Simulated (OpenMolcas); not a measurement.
# Tc²⁺ among point charges: CASSCF levels and susceptibility, part 2 of 2

How does a field of 6 point charges split the states of Tc²⁺, and what χT follows?

OpenMolcas 26.06; ANO-RCC-VDZP, DKH2, active space 5 electrons in 5 orbitals (4d), orbitals: per spin and parity. Surroundings: 6 point charges of -1.7 e arranged as a tetragonal octahedron (D4h), 1.78 Å from the ion, with the axial distance 1.709 Å. The active orbitals were held to one l. Earlier steps stand in the parts before.

## (6) RASSI: spin-orbit coupling between the states

a.inp reads:

```
&RASSI
NrOfJobIphs=3 1 24 75
1
1 2 3 4 5 6 7 8 9 10 11 12 13 14 15 16 17 18 19 20 21 22 23 24
1 2 3 4 5 6 7 8 9 10 11 12 13 14 15 16 17 18 19 20 21 22 23 24 25 26 27
28 29 30 31 32 33 34 35 36 37 38 39 40 41 42 43 44 45 46 47 48 49 50 51
52 53 54 55 56 57 58 59 60 61 62 63 64 65 66 67 68 69 70 71 72 73 74 75
IphNames
JOB001
JOB002
JOB003
EJob
SpinOrbit
DIPRint=1.0
SOCoupling=1000.0
Subsets=2
Property=9
'ANGMOM' 1 'ANGMOM' 2 'ANGMOM' 3 'MLTPL  1' 1 'MLTPL  1' 2 'MLTPL  1' 3
'AMFI' 1 'AMFI' 2 'AMFI' 3
SOProperty=3
'ANGMOM' 1 'ANGMOM' 2 'ANGMOM' 3
```

Log:

```text
SPIN-FREE ENERGIES:
  (Shifted by EMIN (a.u.) =      -4288.0338781298)

 SF State       Relative EMIN(au)   Rel lowest level(eV)    D:o, cm**(-1)      L_eff

    26             0.0000000000        0.0000000000              0.0000         4.3
    27             0.0000000006        0.0000000155              0.0001         4.3
    28             0.0067534093        0.1837696303           1482.2020         4.3
     1             0.0195571821        0.5321780355           4292.3053         0.0
     2             0.0249069285        0.6777520511           5466.4389         2.9
     3             0.0249069285        0.6777520511           5466.4389         2.9
     4             0.0325868315        0.8867328586           7151.9828         3.0
     5             0.0395580308        1.0764288553           8681.9842         3.1
     7             0.0621136484        1.6901984784          13632.3701         3.1
     6             0.0621136484        1.6901984784          13632.3701         3.1
    29             0.0717260188        1.9517644002          15742.0415         4.6
    30             0.0738522682        2.0096225942          16208.6993         5.0
    31             0.0738522686        2.0096226073          16208.6994         5.0
    32             0.0800344078        2.1778471847          17565.5222         5.2
    33             0.0805256925        2.1912157227          17673.3467         4.6
    34             0.0805256934        2.1912157449          17673.3469         4.6
    35             0.0838534125        2.2817675960          18403.6968         4.3
    36             0.0852009445        2.3184358100          18699.4459         4.7
    37             0.0905206372        2.4631920215          19866.9835         4.4
    38             0.1007690168        2.7420646371          22116.2428         3.6
    39             0.1155018752        3.1429661374          25349.7315         3.4
     8             0.1170082310        3.1839561671          25680.3384         3.8
     9             0.1178882744        3.2079033687          25873.4856         3.8
    10             0.1193486401        3.2476419438          26193.9988         3.9
    40             0.1194376488        3.2500639940          26213.5339         3.9
    41             0.1194376488        3.2500639940          26213.5339         3.9
    11             0.1227614036        3.3405079687          26943.0138         3.0
    12             0.1227614036        3.3405079687          26943.0138         3.0
    13             0.1237944892        3.3686196605          27169.7499         3.1
    42             0.1318389154        3.5875196496          28935.2974         3.8
    43             0.1352554881        3.6804893298          29685.1484         3.6
    44             0.1352554881        3.6804893298          29685.1484         3.6
    45             0.1377502749        3.7483759360          30232.6908         4.0
    14             0.1432162280        3.8971120982          31432.3289         2.1
    15             0.1480868327        4.0296480015          32501.3030         2.1
    46             0.1519193301        4.1339355687          33342.4390         4.6
    16             0.1641664591        4.4671969279          36030.3731         2.6
    17             0.1657203471        4.5094803727          36371.4121         2.6
    18             0.1657203471        4.5094803727          36371.4121         2.6
    47             0.1669956998        4.5441844891          36651.3197         5.4
Eigenvalues of complex Hamiltonian:
   -----------------------------------
  (Shifted by EMIN (a.u.) =      -4288.0338781298)

 SO State       Relative EMIN(au)   Rel lowest level(eV)    D:o, cm**(-1)     J-value

     1            -0.0039194507        0.0000000000              0.0000         3.3
     2            -0.0039194507        0.0000000000              0.0000         3.3
     3             0.0005742326        0.1222793535            986.2495         3.2
     4             0.0005742326        0.1222793535            986.2495         3.2
     5             0.0060473508        0.2712104863           2187.4601         3.8
     6             0.0060473508        0.2712104863           2187.4601         3.8
     7             0.0164005600        0.5529356588           4459.7269         1.9
     8             0.0164005600        0.5529356588           4459.7269         1.9
     9             0.0170583539        0.5708351448           4604.0959         2.3
    10             0.0170583539        0.5708351448           4604.0959         2.3
    11             0.0172414203        0.5758166334           4644.2744         2.6
    12             0.0172414203        0.5758166334           4644.2744         2.6
    13             0.0255006948        0.8005629428           6456.9756         3.1
    14             0.0255006948        0.8005629428           6456.9756         3.1
    15             0.0261781643        0.8189978282           6605.6630         3.0
    16             0.0261781643        0.8189978282           6605.6630         3.0
    17             0.0264509206        0.8264199049           6665.5261         3.0
    18             0.0264509206        0.8264199049           6665.5261         3.0
    19             0.0272697142        0.8487004135           6845.2305         2.7
    20             0.0272697142        0.8487004135           6845.2305         2.7
    21             0.0335439931        1.0194322394           8222.2755         2.3
    22             0.0335439931        1.0194322394           8222.2755         2.3
    23             0.0336038883        1.0210620723           8235.4210         2.0
    24             0.0336038883        1.0210620723           8235.4210         2.0
    25             0.0394228834        1.1794049932           9512.5428         2.6
    26             0.0394228834        1.1794049932           9512.5428         2.6
    27             0.0394502455        1.1801495543           9518.5481         2.8
    28             0.0394502455        1.1801495543           9518.5481         2.8
    29             0.0610794112        1.7687091366          14265.6013         2.6
    30             0.0610794112        1.7687091366          14265.6013         2.6
    31             0.0615933604        1.7826944063          14378.4001         2.9
    32             0.0615933604        1.7826944063          14378.4001         2.9
    33             0.0619851172        1.7933546517          14464.3807         2.9
    34             0.0619851172        1.7933546517          14464.3807         2.9
    35             0.0624201332        1.8051920412          14559.8557         2.7
    36             0.0624201332        1.8051920412          14559.8557         2.7
    37             0.0715496973        2.0536201366          16563.5634         3.9
    38             0.0715496973        2.0536201366          16563.5634         3.9
    39             0.0720029862        2.0659547561          16663.0489         3.4
    40             0.0720029862        2.0659547561          16663.0489         3.4
    41             0.0744315270        2.1320387188          17196.0520         3.6
Weights of the five most important spin-orbit-free states for each spin-orbit state.

 SO State  Total energy (au)           Spin-free states, spin, and weights
 -------------------------------------------------------------------------------------------------------
    1        -0.003919      26 0.5  0.4419   27 0.5  0.4419   28 0.5  0.0718    4 1.5  0.0131    2 1.5  0.0122
    2        -0.003919      26 0.5  0.4419   27 0.5  0.4419   28 0.5  0.0718    4 1.5  0.0131    2 1.5  0.0122
    3         0.000574      27 0.5  0.4821   26 0.5  0.4821    3 1.5  0.0112    2 1.5  0.0112    4 1.5  0.0060
    4         0.000574      27 0.5  0.4821   26 0.5  0.4821    3 1.5  0.0112    2 1.5  0.0112    4 1.5  0.0060
    5         0.006047      28 0.5  0.8634   27 0.5  0.0389   26 0.5  0.0389    3 1.5  0.0220    2 1.5  0.0220
    6         0.006047      28 0.5  0.8634   27 0.5  0.0389   26 0.5  0.0389    3 1.5  0.0220    2 1.5  0.0220
    7         0.016401       1 2.5  0.7111    2 1.5  0.1293    3 1.5  0.1293   28 0.5  0.0244    5 1.5  0.0013
    8         0.016401       1 2.5  0.7111    2 1.5  0.1293    3 1.5  0.1293   28 0.5  0.0244    5 1.5  0.0013
    9         0.017058       1 2.5  0.7932    2 1.5  0.0810    3 1.5  0.0810    4 1.5  0.0252   28 0.5  0.0079
   10         0.017058       1 2.5  0.7932    2 1.5  0.0810    3 1.5  0.0810    4 1.5  0.0252   28 0.5  0.0079
   11         0.017241       1 2.5  0.8263    3 1.5  0.0552    2 1.5  0.0552    4 1.5  0.0519   27 0.5  0.0044
   12         0.017241       1 2.5  0.8263    3 1.5  0.0552    2 1.5  0.0552    4 1.5  0.0519   27 0.5  0.0044
```

These steps: 18 s of run time, 1 thread, shared host.

States without spin-orbit coupling:

```
state  degeneracy  E (cm-1)  free-ion L (%)
   2E           2         0          H (27)
  2B2           1      1482          H (28)
  6A1           1      4292         S (100)
   4E           2      5466          G (53)
  4A2           1      7152          G (55)
  4B2           1      8682          F (39)
   4E           2     13632          G (39)
  2B1           1     15742          F (51)
   2E           2     16209          I (50)
  2A2           1     17566          I (54)
   2E           2     17673          I (42)
  2A1           1     18404          H (34)
  2B2           1     18699          I (40)
  2B1           1     19867          H (37)
  2A2           1     22116          F (42)
  2B2           1     25350          G (33)
  4B1           1     25680          G (95)
  4A1           1     25873          G (93)
  4A1           1     26194         G (100)
   2E           2     26214          F (36)
   4E           2     26943          D (49)
  4B2           1     27170          G (52)
  2A1           1     28935          G (59)
   2E           2     29685          G (39)
```

With spin-orbit coupling:

| E (cm-1) | Degeneracy | Label | 2S+1 | g |
| --- | --- | --- | --- | --- |
| 0.0 | 2 | E3/2 | 2 | 1.12 1.12 4.02 |
| 986.2 | 2 | E1/2 | 2 | 0.17 0.17 0.55 |
| 2187 | 2 | E3/2 | 2 | 0.96 0.96 1.39 |
| 4460 | 2 | E3/2 | 6 | 1.74 1.74 8.47 |
| 4604 | 2 | E3/2 | 6 | 1.75 1.75 4.89 |
| 4644 | 2 | E1/2 | 6 | 1.87 5.62 5.62 |
| 6457 | 2 | E1/2 | 4 | 2.38 3.47 3.47 |
| 6606 | 2 | E3/2 | 4 | 2.34 2.34 2.82 |
| 6666 | 2 | E1/2 | 4 | 1.77 3.54 3.54 |
| 6845 | 2 | E3/2 | 4 | 2.09 2.09 6.94 |
| 8222 | 2 | E1/2 | 4 | 1.95 4.28 4.28 |
| 8235 | 2 | E3/2 | 4 | 0.00 0.00 5.88 |
| 9513 | 2 | E1/2 | 4 | 0.00 0.00 6.12 |
| 9519 | 2 | E3/2 | 4 | 2.02 3.56 3.56 |
| 14266 | 2 | E1/2 | 4 | 0.41 0.41 7.88 |
| 14378 | 2 | E1/2 | 4 | 0.19 0.19 4.12 |
| 14464 | 2 | E3/2 | 4 | 0.62 1.50 1.50 |
| 14560 | 2 | E3/2 | 4 | 1.64 1.64 3.09 |
| 16564 | 2 | E3/2 | 2 | 1.54 2.80 2.80 |
| 16663 | 2 | E3/2 | 2 | 0.19 0.19 2.56 |
| 17196 | 2 | E1/2 | 2 | 0.06 0.06 0.28 |
| 18109 | 2 | E1/2 | 2 | 1.13 1.35 1.35 |
| 18473 | 2 | E3/2 | 2 | 0.80 0.80 3.32 |
| 18604 | 2 | E1/2 | 2 | 0.26 0.26 0.92 |

The table of states holds 24 of 76 computed; the rest, higher up, is left out. Principal g values are given for doublets only; a zero marks a field direction without first-order Zeeman splitting.

Powder χT (cm³ K/mol): 0.58 at 2 K, 0.59 at 5 K, 0.59 at 10 K, 0.60 at 20 K, 0.63 at 50 K, 0.67 at 100 K, 0.71 at 150 K, 0.76 at 200 K, 0.80 at 250 K, 0.84 at 300 K.

Orbitals of the lowest block (energies include the constant potential of the surroundings):

```
shell     space  energy (hartree)  mean occupation  ⟨r²⟩ (bohr²)
   1s  inactive         -775.0533            2.000       0.00155
   2s  inactive         -111.4898            2.000        0.0262
   2p  inactive          -99.3580            6.000        0.0207
   3s  inactive          -18.7519            2.000         0.195
   3p  inactive          -14.6504            6.000         0.199
   3d  inactive           -7.9947           10.000         0.189
   4s  inactive           -0.9565            2.000          1.28
   4p  inactive            0.2836            6.000          1.56
   4d      RAS2                              5.000          3.87
```

## (7) What came out

This closing draws on all 2 parts.

| quantity | value |
| --- | --- |
| method | CASSCF |
| spin-free ground state | 2E, 2-fold in its orbital part |
| first state of the same spin within the active space | 2B2 at 1480 cm⁻¹ |
| lowest level | 2-fold E3/2, g = 1.12, 1.12, 4.02 |
| next level | 986.2 cm⁻¹ |
| χT at 300 K | 0.84 cm³ K/mol |
| effective moment at 300 K | 2.59 μB |

What this shows: The spin-free ground state (2E) comes to 27 % from free-ion H terms and has less than the highest spin computed. χT at 300 K is 0.84, against 0.38 cm³ K/mol for the spin alone, so orbital moment adds to it. The field of point charges can differ much from that of real complexes. With metal d orbitals alone active, the gaps between spin states are rough; where two lie within a few thousand cm-1, their order is open. Point charges carry no covalency, so the field is a model and not that of real ligands.

Timing: the OpenMolcas run behind this needed 18 s on one thread (processor not recorded). The command was `OMP_NUM_THREADS=1 MOLCAS_MEM=1689 MOLCAS_PROJECT=a pymolcas a.inp > a.log`.
